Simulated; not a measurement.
# GaN: rattled cells, part 2 of 2

Aim: for GaN, see what random moves of the atoms cost.

DFT LDA, scalar-relativistic, plane waves, PAW.

### Step 9. Changed: mp_grid.grid [9, 9, 9], occupations.method tetrahedron, width left out

Input file input.yaml:

```yaml
crystal:
  lattice:
    - [4.5320751303, -0.0127231485, 0.1296913693]
    - [0.0127231485, -4.3853202971, -0.0595046006]
    - [-0.1296913693, -0.0595046006, -4.5618400002]
  atoms:
    - { symbol: Ga, position: [-0.010126761, 0.4977854551, 0.4948196731] }
    - { symbol: Ga, position: [0.4965548256, -0.0060810112, 0.5011282694] }
    - { symbol: Ga, position: [0.4962990657, 0.5031819876, 0.0033074852] }
    - { symbol: Ga, position: [0.0149800003, 0.0062150776, -0.0048905065] }
    - { symbol: "N", position: [0.7599563628, 0.749503516, 0.7522662936] }
    - { symbol: "N", position: [0.2495311912, 0.2472837442, 0.7548344217] }
    - { symbol: "N", position: [0.2391917059, 0.7590723949, 0.2516189436] }
    - { symbol: "N", position: [0.7536136094, 0.2430388358, 0.2469154198] }
basis:
  ecutwfc: 420
kpoints:
  mp_grid: { grid: [9, 9, 9] }
hamiltonian:
  xc: lda
scf:
  occupations: { method: tetrahedron }
output:
  forces: true
  eigenvalues: true
  stress: true
```

Command:

```console
$ dft run input.yaml --threads 2 --pin off --max-ram 5120MiB --backend cpu --events-out ev --progress --plain --runs-dir out
```

Standard output:

```text
Warning: output.forces, output.stress, relax.cell or npt_langevin: where a Kohn–Sham band that disperses or a degenerate level is filled in part under the method tetrahedron, the forces or the stress that this run publishes need not agree with its energy (scf.occupations.method in the input reference, under Limitations); prefer a smearing scheme for the forces or the stress
Warning: RAYON_NUM_THREADS=2 ignored (pool sized by the plan → 2); use --threads N
Engine: dft, aarch64-unknown-linux-gnu
Pseudopotentials: kind: paw
Pseudopotential: Ga, paw, valence charge 13, recommended cutoff 420 eV (normal), Ga.paw
Pseudopotential: N, paw, valence charge 5, recommended cutoff 420 eV (normal), N.paw
Functional definition: SPW92
  exchange = slater_x
  correlation = pw_c
Crystal: 8 atoms, lattice volume = 90.574 Å³
Basis set: ecut = 420 eV, 1787 PW (Γ)
Bands: 44, of which v1, the nominal top of the filled ones, is band 36 counted from 1 (35 counted from 0)
Symmetry: 1 space group operations
Space group: P1 (ITA 1), of the structure as read, at distance tolerance 4.5e-5 Å
k-points: 365 of 729 (time reversal used)
Non-local potential: Ga, projectors of the file, l = 0: 2, l = 1: 2, l = 2: 3, l = 3: 1
Non-local potential: N, projectors of the file, l = 0: 2, l = 1: 2, l = 2: 1
PAW form: soft (Blöchl's): semilocal exchange-correlation on the pseudo side does not see the compensation charge
PAW frozen core: Ga, regenerated for the run's functional, and the local potential with it (the file was generated under x = pbe(κ = 0.804, μ = 0.2195149727645171), c = pbe(β = 0.06672455060314922))
PAW frozen core: N, regenerated for the run's functional, and the local potential with it (the file was generated under x = pbe(κ = 0.804, μ = 0.2195149727645171), c = pbe(β = 0.06672455060314922))
PAW one-centre angular grid: Ga, 590 points (default); XC on 64 Gauss nodes
PAW one-centre angular grid: N, 110 points (default); XC on 64 Gauss nodes
Initial density: superposition of atomic densities (neutral atoms: chi_scale 0, normalization atom), corrected by the library's trained network
Initial wavefunctions: pseudopotential atomic-orbital guess
Functional: x = slater, c = lda
SCF iter   1: F=—  HF=-16327.958948 eV  |F-HF|=—  |Δ(HF+E_count)|=         —  Δρ=1.32e-2  dr2=1.49e-1  ethr=1.77e-3  ⟨swp⟩=6.3  Hψ=59470  notcnv=0
preconditioner: auto → Resta (q_TF=auto, 2.626 Å⁻¹)  ε∞=5.0  [insulator: Δε(μ)=1.469 eV  Ē_g=16.457 eV  n_scr=26 (ndim 8)  ℏωp=33.1 eV  f_vac=0.001  ε∞_Penn≈5.0]
SCF iter   2: F=—  HF=-16327.916855 eV  |F-HF|=—  |Δ(HF+E_count)|=   4.21e-2  Δρ=3.60e-3  dr2=6.46e-3  ethr=2.07e-4  ⟨swp⟩=2.0  Hψ=23851  notcnv=0  defer=1326
SCF iter   3: F=—  HF=-16327.914989 eV  |F-HF|=—  |Δ(HF+E_count)|=   1.87e-3  Δρ=1.60e-3  dr2=1.15e-3  ethr=8.98e-6  ⟨swp⟩=2.0  Hψ=19822  notcnv=0  defer=1326
SCF iter   4: F=—  HF=-16327.914576 eV  |F-HF|=—  |Δ(HF+E_count)|=   4.13e-4  Δρ=1.50e-4  dr2=1.61e-5  ethr=1.60e-6  ⟨swp⟩=2.0  Hψ=20628  notcnv=0  defer=1326
SCF iter   5: F=—  HF=-16327.914577 eV  |F-HF|=—  |Δ(HF+E_count)|=   7.62e-7  Δρ=9.51e-5  dr2=7.27e-6  ethr=2.24e-8  ⟨swp⟩=2.3  Hψ=29663  notcnv=0  defer=1326
SCF iter   6: F=—  HF=-16327.914575 eV  |F-HF|=—  |Δ(HF+E_count)|=   1.85e-6  Δρ=1.43e-5  dr2=1.62e-7  ethr=1.01e-8  ⟨swp⟩=2.0  Hψ=28498  notcnv=0  defer=1326
SCF iter   7: F=-16327.914575 eV  HF=-16327.914575 eV  |F-HF|=5.31e-8  |Δ(HF+E_count)|=   3.51e-8  Δρ=6.66e-6  dr2=3.57e-8  ethr=1.39e-10  ⟨swp⟩=6.5  Hψ=64532  notcnv=0
SCF 1 converged in 7 iterations: F = -16327.914575 eV  dr2 = 3.57e-8
SCF converged after 7 iterations
Stability not checked: this state was not tested for a lower state beside it, because cold or Methfessel-Paxton smearing, or corrected tetrahedra, fill the levels in a way that the test cannot read (fill_not_monotonic; see scf.lower_state_search)
Free energy (F): -16327.914575 eV
Harris-Foulkes:  -16327.914575 eV  (|F-HF|=5.31e-8)
Internal energy: -16327.914575 eV  (E = F + TS)
E sigma→0 (E₀):  -16327.914575 eV
Fermi energy:    9.584245 eV
--- Per-component energies (eV) ---
  E_band       = -42.675451
  E_kinetic    = 988.134329
  E_local      = -7788.514557  (includes V_loc(G=0)·N_el)
  E_nonlocal   = 1910.141015
  E_hartree    = 3573.687119
  E_xc         = -511.550232
  E_vxc        = -537.044268  (∫ρ·V_xc dr)
  E_paw        = -8139.642558  (= ΣΔE_a)
  E_vpaw       = -1762.766993  (= ΣTr[D̂ρ^β])
  E_aug_tail   = -0.000104  (compensation charges beyond the density's cutoff)
  E_ewald      = -6367.403682
  E_core_change = 7.234096  (= ΣΔE_core)
  E_smearing   = -0.000000  (= −TS)
  E_closure    = 0.000000  (closes the sum)
  Σ components = -16327.914575   (vs F -16327.914575, Δ=0.00e0)
--- Forces (eV/Å), atoms counted from 1 ---
  atom   1  Ga     0.32502199    -0.34351574    -0.32268327
  atom   2  Ga     0.32358125    -0.63525437    -0.09311935
  atom   3  Ga     0.25011950    -0.30782250     0.15042791
  atom   4  Ga    -1.61429281    -0.26425052     0.12266483
  atom   5  N     -0.53931218     0.36430139    -0.05313593
  atom   6  N      0.58658986    -0.39642255     0.76533876
  atom   7  N      1.07345641     1.44996761    -0.47491474
  atom   8  N     -0.40516474     0.13300451    -0.09457880
  max |Σ_I F_I| component: 7.84e-6 eV/Å
--- Stress (GPa, compression-positive) ---
       -4.618506       0.635750     -10.257780
        0.635750      -0.679483      -5.188982
      -10.257780      -5.188982      -4.945831
  P = ⅓ Tr σ = -3.4146 GPa (-34.146 kbar)
--- Band table (eV; the first three rows and the last of 365) ---
  k-point 0: bands = ["-6.4974", "-5.5466", "-5.4501", "-5.3765", "-4.1926", "-4.1836", "-4.1471", "-4.1209", "-4.0948", "-4.0744", "-3.9109", "-3.8953", "-3.8726", "-3.8629", "-3.8604", "-3.8489", "-3.8338", "-3.8101", "-3.7824", "-3.7376", "-3.7318", "-2.0261", "-1.9865", "-1.8262", "2.9718", "3.1373", "3.4809", "6.1613", "6.5817", "6.7464", "6.8291", "6.9105", "6.9470", "9.3005", "9.4484", "9.5842", "11.1576", "12.3959", "12.7465", "12.8465", "15.6560", "16.0143", "16.4400", "18.9818"]
  k-point 1: bands = ["-6.4515", "-5.5518", "-5.4496", "-5.3796", "-4.1843", "-4.1748", "-4.1381", "-4.1132", "-4.0878", "-4.0689", "-3.9222", "-3.9070", "-3.8802", "-3.8679", "-3.8631", "-3.8487", "-3.8407", "-3.8177", "-3.7858", "-3.7426", "-3.7360", "-2.1937", "-1.9486", "-1.7984", "3.1097", "3.2599", "3.5230", "6.0731", "6.4679", "6.7007", "6.7860", "6.8542", "6.9606", "8.9315", "9.3228", "9.4537", "11.5898", "12.6357", "12.9523", "13.0289", "15.8297", "16.1456", "16.5598", "18.9159"]
  k-point 2: bands = ["-6.3216", "-5.5728", "-5.4486", "-5.3879", "-4.1577", "-4.1486", "-4.1119", "-4.0912", "-4.0683", "-4.0544", "-3.9534", "-3.9394", "-3.9043", "-3.8848", "-3.8762", "-3.8554", "-3.8445", "-3.8242", "-3.7953", "-3.7551", "-3.7481", "-2.5992", "-1.8537", "-1.7301", "3.2630", "3.5627", "3.8627", "5.8695", "6.1906", "6.3833", "6.4885", "7.0216", "7.1486", "8.1483", "9.0389", "9.1654", "12.3870", "13.1437", "13.4339", "13.7200", "16.1615", "16.5284", "16.9478", "18.5401"]
  k-point 364: bands = ["-5.9359", "-5.6275", "-5.5447", "-5.3814", "-4.1061", "-4.0770", "-4.0661", "-4.0402", "-4.0324", "-4.0097", "-3.9947", "-3.9819", "-3.9692", "-3.9302", "-3.8826", "-3.8591", "-3.8478", "-3.8302", "-3.7852", "-3.7552", "-3.6591", "-3.3280", "-1.8186", "-1.7037", "3.3537", "3.6087", "5.0927", "5.4374", "5.5008", "5.8695", "6.5436", "6.6221", "7.5915", "7.8833", "8.1467", "8.4675", "14.0600", "14.2310", "15.3453", "15.5157", "16.6368", "16.9168", "17.2575", "17.5914"]
```

It took 64 s on 2 threads of Arm Neoverse V1, shared host; peak memory 1.1 GiB.

| run | ending | energy change | pressure (GPa) | gap (eV) | force (eV/Å) | cycles | time |
| --- | --- | --- | --- | --- | --- | --- | --- |
| step 8 | converged | 0 | -3.4 | 1.57 | 1.87 | 7 | 19 s |
| variant | converged | 0.0 meV/atom (σ→0) | -3.4 | 1.57 | 1.87 | 7 | 64 s |

Changing the k-point mesh and smearing leaves the energy as it was (0.0 meV/atom). Cost: 64 s against 19 s.

### Step 10. rms move = 0.102 Å

Input file input.yaml:

```yaml
crystal:
  lattice:
    - [4.5525948921, -0.0082052547, 0.0029495304]
    - [0.0082052547, -4.45660616, -0.0293635798]
    - [-0.0029495304, -0.0293635798, -4.5521312141]
  atoms:
    - { symbol: Ga, position: [-0.0018184326, 0.4937681904, 0.5046260254] }
    - { symbol: Ga, position: [0.47902715, -0.0029814035, 0.4893949688] }
    - { symbol: Ga, position: [0.5189874905, 0.4795958304, -0.0062648017] }
    - { symbol: Ga, position: [-0.0012098514, 0.02640142, -0.0033629216] }
    - { symbol: "N", position: [0.7556893414, 0.7335385858, 0.7318365142] }
    - { symbol: "N", position: [0.2364618076, 0.2561614409, 0.7571834434] }
    - { symbol: "N", position: [0.271152473, 0.7619791372, 0.2678984571] }
    - { symbol: "N", position: [0.7417100213, 0.2515367988, 0.2586883145] }
basis:
  ecutwfc: 420
kpoints:
  mp_grid: { grid: [6, 6, 6] }
hamiltonian:
  xc: lda
scf:
  occupations: { method: gaussian, width: 0.05 }
output:
  forces: true
  stress: true
  eigenvalues: true
```

Command:

```console
$ dft run input.yaml --threads 2 --pin off --max-ram 5120MiB --backend cpu --events-out ev --progress --plain --runs-dir out
```

Standard output, cut to the lines that bear on the results:

```text
[...]
SCF converged after 8 iterations
Free energy (F): -16327.259976 eV
[...]
E sigma→0 (E₀):  -16327.259976 eV
Fermi energy:    10.011360 eV
[...]
--- Forces (eV/Å), atoms counted from 1 ---
  atom   1  Ga     0.52517117    -0.92393889     1.11679684
  atom   2  Ga     2.20254855    -1.04810731    -2.31910567
  atom   3  Ga    -1.13391375    -2.00403121     0.07518681
[...]
  atom   5  N     -0.72432714    -1.61260843    -1.52715803
  atom   6  N      1.53608853     0.11723372     0.50598776
  atom   7  N     -2.74951322     2.35424113     2.96023208
  atom   8  N      0.81418525     0.53558912     0.06336559
[...]
--- Stress (GPa, compression-positive) ---
       -4.641665      -1.535466      -2.091521
       -1.535466      -2.446128      -0.530687
       -2.091521      -0.530687      -4.388178
  P = ⅓ Tr σ = -3.8253 GPa (-38.253 kbar)
--- Band table (eV; the first three rows and the last of 112) ---
[...]
```

Wall time 23 s (2 threads of Arm Neoverse V1, shared host); peak memory 0.55 GiB.

### Step 11. rms move = 0.296 Å

Input file input.yaml:

```yaml
crystal:
  lattice:
    - [4.507001215, 0.0, 0.0]
    - [0.0, -4.507001215, 0.0]
    - [0.0, 0.0, -4.507001215]
  atoms:
    - { symbol: Ga, position: [-0.0448315734, 0.5457825765, 0.4929099998] }
    - { symbol: Ga, position: [0.5606605187, 0.0022892481, 0.5766078746] }
    - { symbol: Ga, position: [0.5513117104, 0.5155025047, -0.0151358256] }
    - { symbol: Ga, position: [0.0023884803, -0.0368149468, 0.0349037068] }
    - { symbol: "N", position: [0.7820876845, 0.7403326541, 0.7568788718] }
    - { symbol: "N", position: [0.254787779, 0.2096666956, 0.7120160387] }
    - { symbol: "N", position: [0.1628860678, 0.7817895357, 0.2232052748] }
    - { symbol: "N", position: [0.7307093328, 0.2414517322, 0.218614059] }
basis:
  ecutwfc: 420
kpoints:
  mp_grid: { grid: [6, 6, 6] }
hamiltonian:
  xc: lda
scf:
  occupations: { method: gaussian, width: 0.05 }
output:
  forces: true
  stress: true
  eigenvalues: true
```

Command:

```console
$ dft run input.yaml --threads 2 --pin off --max-ram 5120MiB --backend cpu --events-out ev --progress --plain --runs-dir out
```

Standard output, cut to the lines that bear on the results:

```text
[...]
SCF converged after 8 iterations
Free energy (F): -16318.336939 eV
[...]
E sigma→0 (E₀):  -16318.336939 eV
Fermi energy:    10.163528 eV
[...]
--- Forces (eV/Å), atoms counted from 1 ---
  atom   1  Ga     5.26082013     5.76297903     4.38950275
  atom   2  Ga    -2.73288356    -2.86076794     4.28266233
  atom   3  Ga    -5.27838105     2.37228050    -1.19124551
[...]
  atom   5  N     -1.88702697    -1.66949597    -2.30471521
  atom   6  N     -1.47384965    -2.77432215    -2.01210004
  atom   7  N     17.62475795    18.68174526   -18.13334642
  atom   8  N      0.62729532     0.17901865    -2.57627609
[...]
--- Stress (GPa, compression-positive) ---
       23.861181      27.459300     -19.818871
       27.459298      32.562669     -23.240457
      -19.818870     -23.240458      38.816520
  P = ⅓ Tr σ = 31.7468 GPa (317.468 kbar)
--- Band table (eV; the first three rows and the last of 112) ---
[...]
```

Run time: 28 s. Hardware: 2 threads of Arm Neoverse V1, shared host; peak memory 0.55 GiB.

### Step 12. rms move = 0.171 Å

Input file input.yaml:

```yaml
crystal:
  lattice:
    - [4.8875616795, 0.1770183773, 0.0469133609]
    - [-0.1770183773, -4.6368526344, 0.0073068861]
    - [-0.0469133609, 0.0073068861, -4.5323076302]
  atoms:
    - { symbol: Ga, position: [-0.0285503852, 0.4627104054, 0.478801219] }
    - { symbol: Ga, position: [0.515901044, -0.0124351355, 0.5273079506] }
    - { symbol: Ga, position: [0.5133667808, 0.4699746931, 0.0062094703] }
    - { symbol: Ga, position: [0.0035291342, 0.0017466973, -0.0003750395] }
    - { symbol: "N", position: [0.7624770782, 0.79033868, 0.7556720913] }
    - { symbol: "N", position: [0.2489118567, 0.2265883169, 0.7502602945] }
    - { symbol: "N", position: [0.2379802239, 0.7910324489, 0.2105140505] }
    - { symbol: "N", position: [0.7463842673, 0.2700438938, 0.2716099634] }
basis:
  ecutwfc: 420
kpoints:
  mp_grid: { grid: [6, 6, 6] }
hamiltonian:
  xc: lda
scf:
  occupations: { method: gaussian, width: 0.05 }
output:
  forces: true
  stress: true
  eigenvalues: true
```

Command:

```console
$ dft run input.yaml --threads 2 --pin off --max-ram 5120MiB --backend cpu --events-out ev --progress --plain --runs-dir out
```

Standard output, cut to the lines that bear on the results:

```text
Warning: RAYON_NUM_THREADS=2 ignored (pool sized by the plan → 2); use --threads N
[...]
[... 4 set-up lines as earlier in the session ...]
[...]
Crystal: 8 atoms, lattice volume = 102.563 Å³
Basis set: ecut = 420 eV, 2001 PW (Γ)
[...]
  atom   5  N     -1.18441131     3.04154763     0.37500867
  atom   6  N      0.54712967    -1.64850490     0.52148847
  atom   7  N      1.94260857     2.80888484    -2.88427671
  atom   8  N     -3.95354814     3.93223403     3.80357504
[...]
--- Stress (GPa, compression-positive) ---
      -13.987603     -10.887842      -8.940698
      -10.887841     -11.545785       4.195491
       -8.940697       4.195490      -7.217178
  P = ⅓ Tr σ = -10.9169 GPa (-109.169 kbar)
--- Band table (eV; the first three rows and the last of 112) ---
[...]
```

Wall time 29 s (2 threads of Arm Neoverse V1, shared host); peak memory 0.58 GiB.

### Step 13. The same system, input altered

input.yaml: that of step 12 with these lines changed.

```diff
@@ -21,6 +21,7 @@
 scf:
-  occupations: { method: gaussian, width: 0.05 }
+  occupations: { method: fixed }
+  max_iter: 50
 output:
   forces: true
+  eigenvalues: true
   stress: true
-  eigenvalues: true
```

Command:

```console
$ dft run input.yaml --threads 2 --pin off --max-ram 5120MiB --backend cpu --events-out ev --progress --plain --runs-dir out
```

Standard output, cut to the lines that bear on the results:

```text
Warning: RAYON_NUM_THREADS=2 ignored (pool sized by the plan → 2); use --threads N
[...]
[... 4 set-up lines as earlier in the session ...]
[...]
Crystal: 8 atoms, lattice volume = 102.563 Å³
Basis set: ecut = 420 eV, 2001 PW (Γ)
[...]
  atom   5  N     -1.18442359     3.04154038     0.37501455
  atom   6  N      0.54713613    -1.64850996     0.52149148
  atom   7  N      1.94260689     2.80888165    -2.88427728
  atom   8  N     -3.95353564     3.93220768     3.80355919
[...]
--- Stress (GPa, compression-positive) ---
      -13.987790     -10.887841      -8.940586
      -10.887841     -11.545942       4.195495
       -8.940586       4.195496      -7.217342
  P = ⅓ Tr σ = -10.9170 GPa (-109.170 kbar)
--- Band table (eV; the first three rows and the last of 112) ---
[...]
```

Run time: 27 s. Hardware: 2 threads of Arm Neoverse V1, shared host; peak memory 0.57 GiB.

### Step 14. Checking the result

The run converged and reported no error. Convergence says nothing about whether the input makes sense.

Fixed occupations are right only where a gap separates filled from empty bands at every k-point. This system has one (0.42 eV on the mesh), so they are sound here.

The occupations need no remedy; a run with other occupations serves as a check.

| run | ending | energy change | pressure (GPa) | gap (eV) | force (eV/Å) | cycles | time |
| --- | --- | --- | --- | --- | --- | --- | --- |
| step 12 | converged | 0 | -10.9 | 0.42 | 8.87 | 8 | 29 s |
| altered | converged | 0.0 meV/atom (σ→0) | -10.9 | 0.42 | 8.87 | 8 | 27 s |

The changed input (smearing) leaves the energy the same to the digits printed.

### Step 15. The scan collected

The scan, with free energies counted from the undisturbed cell:

| rms move (Å) | ΔE (meV/atom) | largest force (eV/Å) | shortest distance (Å) | pressure (GPa) | gap on the mesh (eV) |
| --- | --- | --- | --- | --- | --- |
| 0.000 | 0.0 | 0.00 | 1.95 | -6.5 | 1.73 |
| 0.048 | 44.2 | 1.87 | 1.83 | -3.4 | 1.57 |
| 0.059 | 40.3 | 1.77 | 1.84 | 0.7 | 1.63 |
| 0.095 | 101.4 | 3.23 | 1.82 | -7.8 | 1.16 |
| 0.102 | 126.0 | 4.68 | 1.74 | -3.8 | 1.44 |
| 0.171 | 480.1 | 8.87 | 1.64 | -10.9 | 0.42 |
| 0.273 | 552.7 | 8.09 | 1.66 | -8.7 | 0.45 |
| 0.296 | 1241.4 | 31.44 | 1.38 | 31.7 | 0.56 |

### Step 16. Outcome

This closing draws on all 2 parts.

| quantity | value |
| --- | --- |
| costliest cell | 1241.4 meV/atom at an rms move of 0.296 Å |
| step 7, run with xc revpbe, scf.algorithm density_mixing, ecutwfc left out (against step 6) | converged; the pressure goes from -8.7 to 4.0 GPa; the largest force goes from 8.09 to 8.57 eV/Å |
| step 9, run with mp_grid.grid [9, 9, 9], occupations.method tetrahedron, width left out (against step 8) | 0.0 meV/atom |
| step 13, run with occupations.method fixed, width left out (against step 12) | converged, 8 SCF cycles |

The cost runs from 40.3 to 1241.4 meV/atom. Energy over the square of the rms move lies between 7.4 and 19.0 eV/Å² per atom; a harmonic solid under isotropic random moves would keep it roughly constant, while strain and close contacts change it. The gap on the mesh stays between 0.42 and 1.73 eV. Where forces pass 15 eV/Å atoms stand far too close, the PAW spheres overlap strongly and those numbers are rough.
